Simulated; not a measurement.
# CsHO: turned molecular ions, part 3 of 4

This session takes CsHO and sets out to relax the crystal and turn its molecular ions at random and compare the relaxed cells.

DFT PBE+D3(BJ), scalar-relativistic, plane waves, PAW. Earlier steps stand in the parts before.

**8. The output, continued: one molecular ion turned at random, relaxed**

Output, continued:

```text
relax step  11: F+E_penalty+E_count = -12511.47390241 eV  Δ(F+E_penalty+E_count) = -2.841e-2 eV  max|allowed force component| = 1.014e-1 eV/Å  Δτ_max = 0.1500 Å  P = -0.138 GPa  Ω = 119.503 Å³  energy of the carried Pulay correction = -1.331e-2 eV  (8 SCF iters, dr2 threshold 6.00e-7 eV, accepted)
relax step  12: F+E_penalty+E_count = -12511.49670663 eV  Δ(F+E_penalty+E_count) = -2.280e-2 eV  max|allowed force component| = 1.856e-1 eV/Å  Δτ_max = 0.2000 Å  P = +0.040 GPa  Ω = 118.496 Å³  energy of the carried Pulay correction = -1.166e-2 eV  (7 SCF iters, dr2 threshold 6.00e-7 eV, accepted)
relax step  13: F+E_penalty+E_count = -12511.42858167 eV  Δ(F+E_penalty+E_count) = +6.812e-2 eV  max|allowed force component| = 2.336e0 eV/Å  Δτ_max = 0.1922 Å  P = -0.762 GPa  Ω = 117.841 Å³  energy of the carried Pulay correction = -1.057e-2 eV  (8 SCF iters, dr2 threshold 6.00e-7 eV, rejected (line search))
relax step  14: F+E_penalty+E_count = -12511.51051870 eV  Δ(F+E_penalty+E_count) = -1.381e-2 eV  max|allowed force component| = 2.022e-1 eV/Å  Δτ_max = 0.0961 Å  P = +0.092 GPa  Ω = 117.361 Å³  energy of the carried Pulay correction = -9.773e-3 eV  (9 SCF iters, accepted)
relax step  15: F+E_penalty+E_count = -12511.46394757 eV  Δ(F+E_penalty+E_count) = +4.657e-2 eV  max|allowed force component| = 2.356e0 eV/Å  Δτ_max = 0.0988 Å  P = +1.052 GPa  Ω = 116.168 Å³  energy of the carried Pulay correction = -7.773e-3 eV  (7 SCF iters, dr2 threshold 6.00e-7 eV, rejected (line search))
relax step  16: F+E_penalty+E_count = -12511.52068620 eV  Δ(F+E_penalty+E_count) = -1.017e-2 eV  max|allowed force component| = 1.152e-1 eV/Å  Δτ_max = 0.0490 Å  P = +0.088 GPa  Ω = 117.168 Å³  energy of the carried Pulay correction = -9.451e-3 eV  (9 SCF iters, accepted)
relax step  17: F+E_penalty+E_count = -12511.53321856 eV  Δ(F+E_penalty+E_count) = -1.253e-2 eV  max|allowed force component| = 2.233e-1 eV/Å  Δτ_max = 0.0487 Å  P = -0.160 GPa  Ω = 117.142 Å³  energy of the carried Pulay correction = -9.408e-3 eV  (6 SCF iters, dr2 threshold 6.00e-7 eV, accepted)
relax step  18: F+E_penalty+E_count = -12511.54933512 eV  Δ(F+E_penalty+E_count) = -1.612e-2 eV  max|allowed force component| = 4.613e-1 eV/Å  Δτ_max = 0.0732 Å  P = -0.578 GPa  Ω = 116.905 Å³  energy of the carried Pulay correction = -9.011e-3 eV  (6 SCF iters, dr2 threshold 6.00e-7 eV, accepted)
relax step  19: F+E_penalty+E_count = -12511.58143013 eV  Δ(F+E_penalty+E_count) = -3.210e-2 eV  max|allowed force component| = 2.316e-1 eV/Å  Δτ_max = 0.1125 Å  P = -0.355 GPa  Ω = 114.183 Å³  energy of the carried Pulay correction = -4.398e-3 eV  (8 SCF iters, dr2 threshold 6.00e-7 eV, accepted)
relax step  20: F+E_penalty+E_count = -12511.60309257 eV  Δ(F+E_penalty+E_count) = -2.166e-2 eV  max|allowed force component| = 5.336e-2 eV/Å  Δτ_max = 0.1036 Å  P = -0.036 GPa  Ω = 112.407 Å³  energy of the carried Pulay correction = -1.328e-3 eV  (7 SCF iters, dr2 threshold 6.00e-7 eV, accepted)
relax step  21: F+E_penalty+E_count = -12511.60693878 eV  Δ(F+E_penalty+E_count) = -3.846e-3 eV  max|allowed force component| = 2.522e-2 eV/Å  Δτ_max = 0.0349 Å  P = +0.080 GPa  Ω = 111.358 Å³  energy of the carried Pulay correction = +5.080e-4 eV  (8 SCF iters, dr2 threshold 1.78e-7 eV, accepted)
Initial wavefunctions: pseudopotential atomic-orbital guess (no wavefunctions were taken with the density)
iter 1 solved again at ethr=2.93e-7 eV; its pass at ethr=3.10e-3 eV (dr2=9.39e-5 eV) is discarded
SCF iter   1: F=—  HF=-12511.606516 eV  |F-HF|=—  |Δ(HF+E_count)|=         —  Δρ=2.66e-5  dr2=5.76e-8  ethr=2.93e-7  ⟨swp⟩=3.1  Hψ=14567  notcnv=0
eigensolver tolerance schedule: the retry pair's looser diagonalisation over-reported the residual by 1630.14 of it (diagonalisation noise at 0.18 of the residual, at the tolerance the schedule requests for it); recorded, not acted on — ethr = c·dr2/N_el stays at c = 1.0e-1
preconditioner: auto → Resta (q_TF=auto, 2.216 Å⁻¹)  ε∞=3.3  [insulator: Δε(μ)=3.853 eV  Ē_g=12.319 eV  σ=0.100 eV  W_gap=1.00  n_scr=26 (ndim 8)  ℏωp=18.6 eV  f_vac=0.021  D(μ)=0.00/eV (n_scr^D=0)  ε∞_Penn≈3.3]
SCF iter   2: F=—  HF=-12511.606508 eV  |F-HF|=—  |Δ(HF+E_count)|=   8.63e-6  Δρ=1.33e-5  dr2=1.48e-8  ethr=1.80e-10  ⟨swp⟩=3.2  Hψ=3513  notcnv=0
SCF iter   3: F=—  HF=-12511.606511 eV  |F-HF|=—  |Δ(HF+E_count)|=   3.46e-6  Δρ=3.03e-6  dr2=5.35e-9  ethr=1.20e-11  ⟨swp⟩=8.3  Hψ=8633  notcnv=0
SCF iter   4: F=-12511.606511 eV  HF=-12511.606511 eV  |F-HF|=1.41e-9  |Δ(HF+E_count)|=   5.51e-8  Δρ=5.81e-7  dr2=1.71e-10  ethr=1.20e-11  ⟨swp⟩=5.8  Hψ=6427  notcnv=0
SCF 22 converged in 4 iterations: F = -12511.606511 eV  dr2 = 1.71e-10
relax step  22: F+E_penalty+E_count = -12511.60651110 eV  Δ(F+E_penalty+E_count) = +4.277e-4 eV  max|allowed force component| = 2.522e-2 eV/Å  Δτ_max = 0.0000 Å  P = +0.077 GPa  Ω = 111.358 Å³  stress off target by 9.11e-2 GPa  SCF on the basis re-selected at this cell (its energy is not comparable with the rows above)  (4 SCF iters)
basis re-selected at this cell: Δ(F+E_penalty+E_count) = +4.277e-4 eV, ΔP = -0.003 GPa vs the last step (what re-selecting the basis moved, of the pressure what is left beyond the Pulay correction that the steps carried, after the strain that the cell walked since its last selection, with what the two solves' SCF thresholds leave and, on support functions, any second-order correction that the steps lacked; it is no measure of the basis error at this ecutwfc). This SCF's stress stands 9.11e-2 GPa from its target on what of the cell is left free (relax.cell.stress_tol is 4.00e-1 GPa) and its largest allowed force component is 2.52e-2 eV/Å (relax.f_tol is 5.20e-2 eV/Å): within both
SCF converged after 4 iterations
Free energy (F): -12511.606511 eV
Harris-Foulkes:  -12511.606511 eV  (|F-HF|=1.41e-9)
Internal energy: -12511.606511 eV  (E = F + TS)
E sigma→0 (E₀):  -12511.606511 eV
Fermi energy:    6.533362 eV
--- Per-component energies (eV) ---
  E_band       = -101.491679
  E_kinetic    = 665.386157
  E_local      = -1276.957559  (includes V_loc(G=0)·N_el)
  E_nonlocal   = 159.725883
  E_hartree    = 466.146973
  E_xc         = -516.945254
  E_vxc        = -468.020008  (∫ρ·V_xc dr)
  E_paw        = -10450.449304  (= ΣΔE_a)
  E_vpaw       = -113.922342  (= ΣTr[D̂ρ^β])
  E_aug_tail   = 0.002396  (compensation charges beyond the density's cutoff)
  E_ewald      = -1557.749088
  E_disp       = -0.766716  (pairwise vdW)
  E_smearing   = -0.000000  (= −TS)
  E_closure    = -0.000000  (closes the sum)
  Σ components = -12511.606511   (vs F -12511.606511, Δ=0.00e0)
--- Forces (eV/Å), atoms counted from 1 ---
  atom   1  Cs    -0.00046378     0.02493762    -0.00448084
  atom   2  Cs     0.00073697    -0.02521917    -0.00483125
  atom   3  H      0.00011448     0.00394482    -0.00666999
  atom   4  H     -0.00048240    -0.00470527    -0.00705489
  atom   5  O      0.00233797    -0.00387433     0.01113966
  atom   6  O     -0.00224312     0.00492068     0.01189321
  max |Σ_I F_I| component: 4.35e-6 eV/Å
--- Stress (GPa, compression-positive) ---
        0.088205      -0.005461       0.000230
       -0.005461       0.080521       0.002003
        0.000230       0.002003       0.062833
  P = ⅓ Tr σ = 0.0772 GPa (0.772 kbar)
--- Band table (eV; the first three rows and the last of 76) ---
  k-point 0: bands = ["-15.7317", "-15.3611", "-12.0964", "-11.7003", "-3.2868", "-2.7349", "-2.2906", "-2.0983", "-1.8680", "-1.8296", "0.8026", "1.2214", "4.2782", "4.2834", "4.4769", "4.6064", "8.4597", "8.8016", "10.3611", "10.4827", "10.7598", "12.3881"]
  k-point 1: bands = ["-15.6556", "-15.3907", "-12.0645", "-11.7901", "-3.1114", "-2.7024", "-2.2125", "-2.1141", "-2.0837", "-2.0723", "0.7328", "1.0748", "4.1193", "4.3240", "4.3465", "4.3509", "9.2427", "9.5060", "10.2444", "10.9127", "12.0624", "12.1674"]
  k-point 2: bands = ["-15.4996", "-15.4995", "-11.9567", "-11.9564", "-2.6788", "-2.6785", "-2.4632", "-2.4631", "-2.0885", "-2.0883", "0.7912", "0.7913", "4.0314", "4.0317", "4.3214", "4.3219", "9.8605", "9.8611", "11.2011", "11.2015", "12.2038", "12.2041"]
  k-point 75: bands = ["-15.4894", "-15.4893", "-11.9884", "-11.9880", "-3.0253", "-3.0250", "-2.1023", "-2.1021", "-1.7968", "-1.7965", "0.5541", "0.5546", "4.1098", "4.1102", "4.1341", "4.1345", "9.8964", "9.8967", "11.1130", "11.1133", "12.0054", "12.0060"]
--- Relaxed structure (21 steps of the walk, 18 accepted, 1 SCFs on fresh bases) ---
  F+E_penalty+E_count = -12511.60651110 eV   max|allowed force component| = 2.522e-2 eV/Å   (the final SCF, on the basis selected at the relaxed cell)
  cell:  # Å, volume = 111.3584 Å³
    - [2.1808375796220543, -5.708201592152386, 0.0002630225892854193]
    - [2.189476233442113, 5.7115066916128745, -0.00028386292677902555]
    - [-2.1375882027992478e-5, -0.0002146120881709857, 4.462576549046634]
  atoms:
    - { symbol: Cs, position: [0.8620568634240817, 0.1387217398417845, 0.7325532022967937] }
    - { symbol: Cs, position: [0.13788690091600983, 0.8612791224420159, 0.23259647458965868] }
    - { symbol: H, position: [0.5340703922131514, 0.46545992649142465, 0.6096162326078415] }
    - { symbol: H, position: [0.4659622675343165, 0.5345553363048282, 0.10956389623127306] }
    - { symbol: O, position: [0.5922563358070503, 0.40405945203421856, 0.7675496806364304] }
    - { symbol: O, position: [0.40776724010539034, 0.5959244228857282, 0.2675505136380026] }
```

Wall time 4.1 min (2 threads of Arm Neoverse V2, shared host); peak memory 0.47 GiB.

The steps of the relaxation:

| step | energy from step 1 (eV/cell) | largest force component (eV/Å) | pressure (GPa) | volume (Å³) |
| --- | --- | --- | --- | --- |
| 1 | 0.0000 | 1.9105 | 2.02 | 111.65 |
| 2 | -0.6898 | 1.0391 | 0.45 | 113.96 |
| 3 | -1.0081 | 0.7478 | 0.24 | 115.45 |
| 4 | -1.2051 | 0.2738 | -0.04 | 120.18 |
| 5 | -1.2773 | 0.4475 | -0.09 | 121.00 |
| 6 | -1.3087 | 0.1745 | 0.30 | 119.99 |
| 7 | -1.3201 | 0.2222 | 0.32 | 119.77 |
| 8x | -1.1065 | 2.8797 | -1.86 | 119.41 |
| 9 | -1.3425 | 0.2508 | 0.31 | 119.19 |
| 10 | -1.3553 | 0.5595 | -0.30 | 119.08 |
| 11 | -1.3837 | 0.1014 | -0.14 | 119.50 |
| 12 | -1.4065 | 0.1856 | 0.04 | 118.50 |
| 13x | -1.3384 | 2.3363 | -0.76 | 117.84 |
| 14 | -1.4204 | 0.2022 | 0.09 | 117.36 |
| 15x | -1.3738 | 2.3559 | 1.05 | 116.17 |
| 16 | -1.4305 | 0.1152 | 0.09 | 117.17 |
| 17 | -1.4431 | 0.2233 | -0.16 | 117.14 |
| 18 | -1.4592 | 0.4613 | -0.58 | 116.91 |
| 19 | -1.4913 | 0.2316 | -0.35 | 114.18 |
| 20 | -1.5129 | 0.0534 | -0.04 | 112.41 |
| 21 | -1.5168 | 0.0252 | 0.08 | 111.36 |
| 22 | -1.5163 | 0.0252 | 0.08 | 111.36 |

Step 1 is the start. Step 22 repeats the geometry before on a plane-wave basis chosen anew for that cell, so the energy can jump there without any move; the table keeps such jumps. 3 steps were tried and not accepted (marked x).

| input's cell | before | after | change |
| --- | --- | --- | --- |
| a (Å) | 6.111 | 6.111 | -0.0 % |
| b (Å) | 6.111 | 6.117 | +0.1 % |
| c (Å) | 4.479 | 4.463 | -0.4 % |
| γ (°) | 138.13 | 138.12 | -0.01° |
| volume (Å³/atom) | 18.61 | 18.56 | -0.3 % |


[end of part 3 of 4]
